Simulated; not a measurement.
# NaIn: the cost of one run


1 further run of the same task is left out (set aside as unsound or not needed).

## (1) Starting point

The structure is cubic, space group Fd-3m (No. 227). The conventional cell has a = 7.332 Å, b = 7.332 Å, c = 7.332 Å, α = 90.00°, β = 90.00°, γ = 90.00°. Around Na (site symmetry -43m) lie 4 In at 3.17 Å and 4 Na at 3.17 Å. Around In (site symmetry -43m) lie 4 Na at 3.17 Å and 4 In at 3.17 Å.

Coordinates:

```cif
data_structure
_symmetry_space_group_name_H-M 'Fd-3m:1'
_symmetry_Int_Tables_number 227
_cell_length_a 7.3320
_cell_length_b 7.3320
_cell_length_c 7.3320
_cell_angle_alpha 90.000
_cell_angle_beta 90.000
_cell_angle_gamma 90.000
_cell_volume 394.16
loop_
_atom_site_label
_atom_site_type_symbol
_atom_site_symmetry_multiplicity
_atom_site_Wyckoff_symbol
_atom_site_fract_x
_atom_site_fract_y
_atom_site_fract_z
_atom_site_occupancy
Na1 Na 8 b 0.00000 0.00000 0.50000 1
In1 In 8 a 0.50000 0.00000 0.50000 1
```

The structure comes from the Crystallography Open Database.

## (2) Another functional, on a distorted cell: r2SCAN

The change: strain xx, yy, zz, yz, xz, xy = -3.0, -3.0, -3.0, +0.0, +0.0, +0.0 %.

The input, input.yaml:

```yaml
crystal:
  lattice:
    - [0.0, 3.55744974, 3.55744974]
    - [3.55744974, 0.0, 3.55744974]
    - [3.55744974, 3.55744974, 0.0]
  atoms:
    - { symbol: Na, position: [0.0, 0.0, 0.0] }
    - { symbol: Na, position: [0.25, 0.25, 0.25] }
    - { symbol: In, position: [0.5, 0.5, 0.5] }
    - { symbol: In, position: [0.75, 0.75, 0.75] }
basis:
  ecutwfc: 500
kpoints:
  mp_grid: { grid: [10, 10, 10] }
hamiltonian:
  xc: r2scan
scf:
  occupations: { method: gaussian, width: 0.1 }
output:
  forces: true
  stress: true
  eigenvalues: true
  populations: true
```

What time and memory should one allow on 1 thread of an x86-64 CPU, shared host?

About 9.7 s, with a peak of 0.75 GiB.
